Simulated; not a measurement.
# SnAu: altered inputs and their outcomes, part 3 of 3

Aim, for SnAu: alter the input in ways that users do by mistake, and trace each outcome to its cause.

DFT PBE, scalar-relativistic, plane waves, PAW. Earlier steps stand in the parts before.

The input of step 2, to which the differences refer:

```yaml
crystal:
  lattice:
    - [4.3139984447, 0.0, 0.0]
    - [-2.1569992223, 3.736032245, 0.0]
    - [0.0, 0.0, 5.512]
  atoms:
    - { symbol: Sn, position: [0.3333333333, 0.6666666667, 0.25] }
    - { symbol: Sn, position: [0.6666666667, 0.3333333333, 0.75] }
    - { symbol: Au, position: [0.0, 0.0, 0.0] }
    - { symbol: Au, position: [0.0, 0.0, 0.5] }
basis:
  ecutwfc: 420
kpoints:
  mp_grid: { grid: [12, 12, 8] }
hamiltonian:
  xc: pbe
scf:
  occupations: { method: gaussian, width: 0.1 }
output:
  forces: true
  stress: true
  eigenvalues: true
  populations: true
  write_density: true
  write_potential: true
  elf: true
  volumetric_format: npy
```

**5. Trial 2: an altered input**

The COD entry's cell or inner coordinates are ideal or old and differ from later refinements, so a difference from it is no clean test against experiment.

input.yaml reads:

```yaml
crystal:
  lattice:
    - [4.3139984447, 0.0, 0.0]
    - [-2.1569992223, 3.736032245, 0.0]
    - [0.0, 0.0, 5.512]
  atoms:
    - { symbol: Sn, position: [0.0, 0.0, 0.5] }
    - { symbol: Sn, position: [0.6666666667, 0.3333333333, 0.75] }
    - { symbol: Au, position: [0.0, 0.0, 0.0] }
    - { symbol: Au, position: [0.3333333333, 0.6666666667, 0.25] }
basis:
  ecutwfc: 420
kpoints:
  mp_grid: { grid: [12, 12, 8] }
hamiltonian:
  xc: pbe
scf:
  occupations: { method: gaussian, width: 0.1 }
  max_iter: 98
output:
  forces: true
  stress: true
  eigenvalues: true
```

Launch:

```
> dft run input.yaml --threads 1 --pin off --max-ram 2560MiB --backend cpu --events-out ev --progress --plain --runs-dir out
```

Output, shortened:

```text
Warning: RAYON_NUM_THREADS=1 ignored (pool sized by the plan → 1); use --threads N
[...]
Pseudopotentials: kind: paw
Pseudopotential: Sn, paw, valence charge 14, recommended cutoff 420 eV (normal), Sn.paw
Pseudopotential: Au, paw, valence charge 19, recommended cutoff 420 eV (normal), Au.paw
Functional definition: PBE
[...]
Crystal: 4 atoms, lattice volume = 88.838 Å³
[...]
--- Forces (eV/Å), atoms counted from 1 ---
  atom   1  Sn    -0.00000000     0.00000000    -1.41938073
  atom   2  Sn     0.00000000    -0.00000000     1.28432477
  atom   3  Au     0.00000000    -0.00000000     0.10910319
  atom   4  Au     0.00000000    -0.00000000     0.02580240
[...]
--- Stress (GPa, compression-positive) ---
        8.692780       0.000000       0.000000
        0.000000       8.692780      -0.000000
        0.000000      -0.000000      10.005062
  P = ⅓ Tr σ = 9.1302 GPa (91.302 kbar)
--- Band table (eV; the first three rows and the last of 131) ---
[...]
```

Wall time 31 s (1 thread of Arm Neoverse V2, shared host); peak memory 0.56 GiB.

**Diagnosis.** The run finishes without an error. The fault is two atoms' positions swapped. Two unlike atoms sit on each other's sites. It gives an energy at zero smearing 255 meV per atom above the sound run's, a pressure of 9.1 GPa against 6.6 and a largest force of 1.42 eV/Å against 0.00. Remedy: the atoms on their own sites.

**6. Trial 3: an altered input**

input.yaml: that of step 2 with these lines changed.

```diff
@@ -18,2 +18,3 @@
   occupations: { method: gaussian, width: 0.1 }
+  max_iter: 1
 output:
@@ -22,6 +23 @@
   eigenvalues: true
-  populations: true
-  write_density: true
-  write_potential: true
-  elf: true
-  volumetric_format: npy
```

Launch:

```
> dft run input.yaml --threads 1 --pin off --max-ram 2560MiB --backend cpu --events-out ev --progress --plain --runs-dir out
```

Output:

```text
Warning: RAYON_NUM_THREADS=1 ignored (pool sized by the plan → 1); use --threads N
Engine: dft, aarch64-unknown-linux-gnu
Pseudopotentials: kind: paw
Pseudopotential: Sn, paw, valence charge 14, recommended cutoff 420 eV (normal), Sn.paw
Pseudopotential: Au, paw, valence charge 19, recommended cutoff 420 eV (normal), Au.paw
Functional definition: PBE
  parameter kappa = 0.804
  parameter beta = 0.06672455060314922
  exchange = pbe_x(kappa = kappa, mu = beta*pi^2/3)
  correlation = pbe_c(beta = beta)
Crystal: 4 atoms, lattice volume = 88.838 Å³
Basis set: ecut = 420 eV, 1753 PW (Γ), exchange–correlation on 60×60×80 points (8 copies of the dense FFT grid, shifted against one another)
Bands: 40, of which v1, the nominal top of the filled ones, is band 33 counted from 1 (32 counted from 0)
Symmetry: 24 space group operations
Space group: P63/mmc (ITA 194), of the structure as read, at distance tolerance 4.5e-5 Å
k-points: 95 of 1152
Non-local potential: Sn, projectors of the file, l = 0: 2, l = 1: 2, l = 2: 2, l = 3: 2
Non-local potential: Au, projectors of the file, l = 0: 3, l = 1: 2, l = 2: 2, l = 3: 1
PAW form: soft (Blöchl's): semilocal exchange-correlation on the pseudo side does not see the compensation charge
PAW one-centre angular grid: Sn, 590 points (default); XC on 64 Gauss nodes
PAW one-centre angular grid: Au, 590 points (default); XC on 64 Gauss nodes
Initial density: superposition of atomic densities (neutral atoms: chi_scale 0, normalization atom), corrected by the library's trained network
Initial wavefunctions: pseudopotential atomic-orbital guess
Functional: x = pbe(κ = 0.804, μ = 0.2195149727645171), c = pbe(β = 0.06672455060314922)
SCF iter   1: F=—  HF=-38347.694674 eV  |F-HF|=—  |Δ(HF+E_count)|=         —  Δρ=1.54e-3  dr2=1.28e-3  ethr=1.77e-3  ⟨swp⟩=5.4  Hψ=36733  notcnv=0
preconditioner: auto → LDOS  [metal: Δε(μ)=0.029 eV  Ē_g=15.802 eV  σ=0.100 eV  W_gap=0.16  n_scr=22 (ndim 8)  ℏωp=27.9 eV  f_vac=0.022  D(μ)=1.44/eV (n_scr^D=8)  β→1.0]
Error: did not converge after 1 iterations: dr2 = 1.28e-3 (threshold 1.00e-7), under the density mixer `msr1`, which `scf.mixing.algorithm: auto` chose by the deck's other keys (type `scf.mixing.algorithm: msr1` to keep it); raise `scf.max_iter`, which need not help a stalled SCF, or adjust the mixing (`scf.mixing`) or, under a smearing, its width (`scf.occupations.width`, in either direction: another width is another result); this SCF holds its density and magnetisation to the symmetry operations that it keeps, and cannot end on a state that breaks one of them: if the state sought breaks one, re-run with `crystal.symmetry.detect: false`, without `crystal.symmetry.time_reversal: true`, on a non-collinear deck whose state breaks time reversal, with `crystal.symmetry.time_reversal: false` beside it (there exact exchange or a DFT+U term alone can polarise the run; a magnetic state wants starting moments), where the deck allows it (that run may end on another state, and need not converge either); this run sums exchange and correlation on more points than the dense box has (`basis.xc_grid`), where a deck that converges on the dense box may not converge: try another level (where the key is left out runs that use forces, runs that use the stress, dielectric runs by a finite field, finite-displacement phonons, runs of phonons.displacement_patterns under a GGA or a meta-GGA, phonons by method: dfpt, dielectric runs by the response, runs on support functions, runs on PAW files under a meta-GGA or a hybrid on one, runs at kind: all_electron or under a hybrid on a GGA, runs under a text's formulas of a gradient, and runs on PAW files that evaluate rPW86 or Becke's exchange or LYP's correlation can take a finer level, which can go by the root key accuracy; a number is taken as typed), or, where it is served, `1`, the dense box, on which forces and the stress change with where the atoms sit on the grid; a lower level also moves a field's Born charges, by the response (dielectric, § Limitations, in the input reference) or by a finite field; under a meta-GGA, try another mixer (`scf.mixing.algorithm: anderson` or `broyden`); mind that the stability of the state on which such a run converges can go unchecked at the default of `scf.lower_state_search`; see `basis.xc_grid`, Limitations — the other mixer that `auto` picks from is left to try (`scf.mixing.algorithm: broyden`); it can need more iterations, either can converge an SCF that the other leaves open, and the two can end on different states; the input reference at `scf.mixing.algorithm` says more, and from which start to try it
```

It took 6.8 s on 1 thread of Arm Neoverse V2, shared host; peak memory 0.47 GiB.

Cause: The run ended without meeting its threshold. The fault is too few SCF iterations allowed. The limit came before the density residual met its threshold. Remedy: a higher limit, or the default one.

**7. Results**

The summary covers parts 1 to 3.

| quantity | value |
| --- | --- |
| trial 1 | a relaxation cut at too few steps: not converged |
| trial 2 | two atoms' positions swapped: converged, wrong result |
| trial 3 | too few SCF iterations allowed: not converged |

What this shows: Of the 3 altered inputs in this session: 2 not converged or ended by an error and 1 finished with a wrong result. Those that finish are the dangerous kind: their numbers look like results, and only the log's warnings or a comparison with a sound run give them away. Spin-orbit coupling is left out for Au. Measured lattice constant a of SnAu: 4.322 Å (quoted in “Electronic structure of Au-Sn compounds grown on Au(111)”, 2019, arxiv:1911.10002). This calculation gives 4.398 Å (+1.8 %). That is the cell relaxed with PBE. Against the measured lattice constant c of SnAu, 5.523 Å (quoted in “Electronic structure of Au-Sn compounds grown on Au(111)”, 2019, arxiv:1911.10002), the calculated 5.707 Å is off by +3.3 %. The calculation is for a static lattice.
